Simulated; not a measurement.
# NbRu: response to strain, part 2 of 2

NbRu is deformed so: equal xx and yy strain of +1 %. What stress and forces result, by LAPW, PAW and all-electron datasets made for the crystal?

DFT PBEsol; a database cell (COD). «Crystal datasets» are all-electron PAW datasets made for this crystal. Earlier steps stand in the parts before.

## (5) Datasets made for this crystal

File input.yaml:

```yaml
crystal:
  lattice:
    - [3.03, 0.0, 0.0]
    - [0.0, 3.03, 0.0]
    - [0.0, 0.0, 3.38]
  atoms:
    - { symbol: Nb, position: [0.0, 0.0, 0.0] }
    - { symbol: Ru, position: [0.5, 0.5, 0.5] }
kpoints:
  mp_grid: { grid: [11, 11, 10] }
scf:
  occupations: { method: fermi_dirac, width: 0.05 }
hamiltonian:
  xc: pbesol
  pseudopotentials: { kind: all_electron, datasets: crystal }
output:
  forces: true
  stress: true
  eigenvalues: true
  efg: { contact_densities: true }
```

On the command line:

```sh
$ dft run input.yaml --threads 1 --pin off --max-ram 3072MiB --backend cpu --events-out ev --progress --plain --runs-dir out
```

The program printed:

```text
hamiltonian.pseudopotentials.datasets: crystal makes datasets for this crystal and solves the spheres of its atoms anew in each pass: cutoff 260.0 eV, the density's 1040.0 eV; for an error of 0.50 meV an atom under PBE, 1.0 meV for the cell; an energy difference from a run of another recipe may be off by several times the error for the cell, under r2SCAN by more, where some 0.1 meV an atom stays at smaller errors; Nb in spheres of 1.360 Å, 13 of its electrons in bands; Ru in spheres of 1.365 Å, 16 of its electrons in bands
band count auto-derived: 21 (N_el = 29.0; filled up to band 15; 19 by the electrons, moments and atoms)
Nb, Ru: output.efg is read without spin–orbit coupling, which moves field gradients at and beside such atoms by some per cent and up to a factor of two; PAW files take it under magnetization.noncollinear and magnetization.spin_orbit
Engine: dft
Pseudopotentials: kind: all_electron
Pseudopotential: Nb, paw, valence charge 13, recommended cutoff 260 eV (normal), Koelling and Harmon's equation, gaussian nucleus
Pseudopotential: Ru, paw, valence charge 16, recommended cutoff 260 eV (normal), Koelling and Harmon's equation, gaussian nucleus
Functional definition: PBEsol
  exchange = pbesol_x
  correlation = pbesol_c
Crystal: 2 atoms, lattice volume = 31.031 Å³
Basis set: ecut = 260 eV, 277 PW (Γ), exchange–correlation on 32×32×36 points (8 copies of the dense FFT grid, shifted against one another)
Bands: 21, of which v1, the nominal top of the filled ones, is band 15 counted from 1 (14 counted from 0)
Symmetry: 16 space group operations
Space group: P4/mmm (ITA 123), of the structure as read, at distance tolerance 3.1e-5 Å
k-points: 126 of 1210
Non-local potential: Nb, projectors of the file, l = 0: 2, l = 1: 2, l = 2: 2
Non-local potential: Ru, projectors of the file, l = 0: 2, l = 1: 2, l = 2: 2
PAW form: soft (Blöchl's): semilocal exchange-correlation on the pseudo side does not see the compensation charge
PAW one-centre angular grid: Nb, 590 points (default); XC on its mesh's 1885 points in the sphere
PAW one-centre angular grid: Ru, 590 points (default); XC on its mesh's 1877 points in the sphere
Initial density: superposition of atomic densities (neutral atoms: chi_scale 0, normalization atom)
Initial wavefunctions: pseudopotential atomic-orbital guess
Functional: x = pbesol(κ = 0.804, μ = 0.12345679012345678), c = pbesol(β = 0.046)
iter 1 solved again at ethr=1.42e-2 eV; its pass at ethr=1.00e-1 eV (dr2=4.13e0 eV) is discarded
SCF iter   1: F=—  HF=-227123.630645 eV  |F-HF|=—  |Δ(HF+E_count)|=         —  Δρ=1.13e-1  dr2=4.23e0  ethr=1.42e-2  ⟨swp⟩=2.3  Hψ=13388  notcnv=0
preconditioner: auto → none  [metal: Δε(μ)=0.002 eV  Ē_g=7.721 eV  σ=0.050 eV  W_gap=0.01  n_scr=6 (ndim 8)  ℏωp=24.0 eV  f_vac=0.000  D(μ)=2.36/eV (n_scr^D=26)  sad-step TF]
SCF iter   2: F=—  HF=-227122.834190 eV  |F-HF|=—  |Δ(HF+E_count)|=   7.96e-1  Δρ=6.68e-2  dr2=1.60e0  ethr=1.42e-2  ⟨swp⟩=2.0  Hψ=5292  notcnv=0
SCF iter   3: F=—  HF=-227122.979478 eV  |F-HF|=—  |Δ(HF+E_count)|=   1.45e-1  Δρ=1.21e-1  dr2=8.28e0  ethr=5.52e-3  ⟨swp⟩=3.5  Hψ=7357  notcnv=0  defer=1  recentre
SCF iter   4: F=—  HF=-227122.212437 eV  |F-HF|=—  |Δ(HF+E_count)|=   7.67e-1  Δρ=2.37e-2  dr2=2.54e-1  ethr=5.52e-3  ⟨swp⟩=3.0  Hψ=6405  notcnv=0
iter 5 solved again at ethr=3.82e-5 eV; its pass at ethr=8.75e-4 eV (dr2=1.11e-2 eV) is discarded
SCF iter   5: F=—  HF=-227122.266079 eV  |F-HF|=—  |Δ(HF+E_count)|=   5.36e-2  Δρ=5.50e-3  dr2=1.11e-2  ethr=3.82e-5  ⟨swp⟩=2.0  Hψ=11182  notcnv=0  defer=3
SCF iter   6: F=—  HF=-227122.270049 eV  |F-HF|=—  |Δ(HF+E_count)|=   3.97e-3  Δρ=2.34e-3  dr2=1.79e-3  ethr=3.81e-5  ⟨swp⟩=3.0  Hψ=5701  notcnv=0
SCF iter   7: F=—  HF=-227122.271271 eV  |F-HF|=—  |Δ(HF+E_count)|=   1.22e-3  Δρ=3.73e-4  dr2=3.87e-5  ethr=6.19e-6  ⟨swp⟩=3.0  Hψ=6229  notcnv=0
SCF iter   8: F=—  HF=-227122.271267 eV  |F-HF|=—  |Δ(HF+E_count)|=   4.64e-6  Δρ=1.02e-4  dr2=3.19e-6  ethr=1.33e-7  ⟨swp⟩=2.8  Hψ=4742  notcnv=0
SCF iter   9: F=—  HF=-227122.271266 eV  |F-HF|=—  |Δ(HF+E_count)|=   2.88e-7  Δρ=4.20e-5  dr2=2.74e-7  ethr=1.10e-8  ⟨swp⟩=2.9  Hψ=4750  notcnv=0
SCF iter  10: F=-227122.271266 eV  HF=-227122.271266 eV  |F-HF|=2.86e-8  |Δ(HF+E_count)|=   3.20e-9  Δρ=1.02e-5  dr2=4.05e-8  ethr=9.45e-10  ⟨swp⟩=2.4  Hψ=4613  notcnv=0
SCF 1 converged in 10 iterations: F = -227122.271264 eV  dr2 = 4.05e-8
  Residual-converged pass: ⟨swp⟩=3.1  Hψ=6215  notcnv=0  max |occ|·‖R‖ = 5.2e-6 eV (tolerance 5.3e-6 eV)  dr2=4.20e-8  dr2_onsite=1.39e-8  max |Δocc| = 1.5e-9
SCF converged after 10 iterations
Free energy (F): -227122.271264 eV
Harris-Foulkes:  -227122.271264 eV  (|F-HF|=2.86e-8)
Internal energy: -227122.248387 eV  (E = F + TS)
E sigma→0 (E₀):  -227122.259826 eV
Entropy (-TS):   -0.022877 eV (-11.439 meV/atom)
Past the cutoff: the bands carry plane waves up to 1.75 times it, of which those up to 1.5 times it add -0.000519 eV an atom, each by itself; the spheres take 0.000301 eV an atom off the energy for waves past 1.75 times it
By the cutoff:   a pressure is off by up to 0.008 GPa (1.2 times the spheres' own share and the shells' term, over an atom's volume, and 0.004 GPa: a bound that held against runs at twice the plane waves)
Past the cutoffs: a stress includes 0.0006 GPa for waves and charges beyond them, in addition to the slope of what the spheres take
In the spheres:  the bands' charges fall short by 4.0e-7 e at most (sound up to 1e-3)
Fermi energy:    23.330664 eV
--- Per-component energies (eV) ---
  The terms above E_closure are by the made datasets' own strengths, without shells solved beside the bands.
--- Forces (eV/Å), atoms counted from 1 ---
  atom   1  Nb    -0.00000000     0.00000000     0.00000000
  atom   2  Ru    -0.00000000    -0.00000000    -0.00000000
  max |Σ_I F_I| component: 1.16e-29 eV/Å
--- Stress (GPa, compression-positive) ---
       -0.571841      -0.000000       0.000000
       -0.000000      -0.571841      -0.000000
        0.000000      -0.000000      -0.737135
  P = ⅓ Tr σ = -0.6269 GPa (-6.269 kbar)
--- PAW observables at the nuclei: V_zz in 10²¹ V/m², potentials from the cell's mean, atoms counted from 1 ---
  atom   1  Nb V_zz =    -0.010903   η = 0.0000   by run symmetry: allowed
            electrostatic potential = -6145.614172 V   contact ρ = 540108.467390 e/Å³
  atom   2  Ru V_zz =    +3.511586   η = 0.0000   by run symmetry: allowed
            electrostatic potential = -6801.414716 V   contact ρ = 718414.375948 e/Å³
--- Band table (eV; the first three rows and the last of 126) ---
  k-point 0: bands = ["-49.4482", "-31.9093", "-19.4855", "-19.4145", "-19.4145", "-7.8986", "-7.7241", "-7.7241", "15.8371", "17.5174", "17.7447", "20.9951", "20.9951", "21.9113", "23.6144", "24.9590", "27.0420", "27.2299", "27.2299"]
  k-point 1: bands = ["-49.4478", "-31.9088", "-19.4881", "-19.4136", "-19.4136", "-7.9235", "-7.7251", "-7.7251", "16.0277", "17.6582", "17.8377", "21.0301", "21.0301", "21.9653", "23.3928", "24.9377", "26.7902", "26.7902", "26.9318"]
  k-point 2: bands = ["-49.4470", "-31.9073", "-19.4949", "-19.4112", "-19.4112", "-7.9880", "-7.7278", "-7.7278", "16.5717", "18.0441", "18.1120", "21.1387", "21.1387", "22.1168", "22.8015", "24.8296", "25.8558", "25.8558", "26.6368"]
  k-point 125: bands = ["-49.4194", "-31.7894", "-19.5596", "-19.5589", "-19.4962", "-8.2331", "-8.2310", "-8.0267", "19.6805", "19.8722", "20.1742", "20.4357", "20.7137", "20.7614", "23.0479", "23.8311", "26.4299", "27.4154", "31.1919"]
```

Wall time 16 s (1 thread of Arm Neoverse V2, shared host); peak memory 0.65 GiB.

Read from it: pressure -0.63 GPa; no gap; Vzz Nb1 -0.01 (η = 0.00), Ru2 3.51 (η = 0.00) (10²¹ V/m²).

## (6) Stress and forces compared

Stress (GPa, compression positive):

```
          method     xx     yy     zz    yz    xz    xy
            LAPW  -0.57  -0.57  -0.74  0.00  0.00  0.00
             PAW  -0.57  -0.57  -0.71  0.00  0.00  0.00
crystal datasets  -0.57  -0.57  -0.74  0.00  0.00  0.00
```

| method | pressure (GPa) | Vzz Nb1 (10²¹ V/m²) | Vzz Ru2 (10²¹ V/m²) | SCF cycles, all passes |
| --- | --- | --- | --- | --- |
| LAPW | -0.63 | – | – | 11 |
| PAW | -0.61 | -0.02 | 3.37 | 6 |
| crystal datasets | -0.63 | -0.01 | 3.51 | 10 |

## (7) What came out

The summary covers parts 1 to 2.

```
                                 quantity                                              value
                                 pressure  LAPW -0.63, PAW -0.61, crystal datasets -0.63 GPa
largest shear or deviatoric stress (LAPW)                                           0.11 GPa
```

What this shows: The largest part of the stress beyond the pressure is 0.11 GPa in size, in the zz component; the atoms are carried along and not relaxed. No run of the undeformed cell stands beside it, so the pressure holds what the given cell had before the change. PAW: stress within 0.03 GPa of LAPW. Crystal datasets: stress within 0.01 GPa of LAPW.
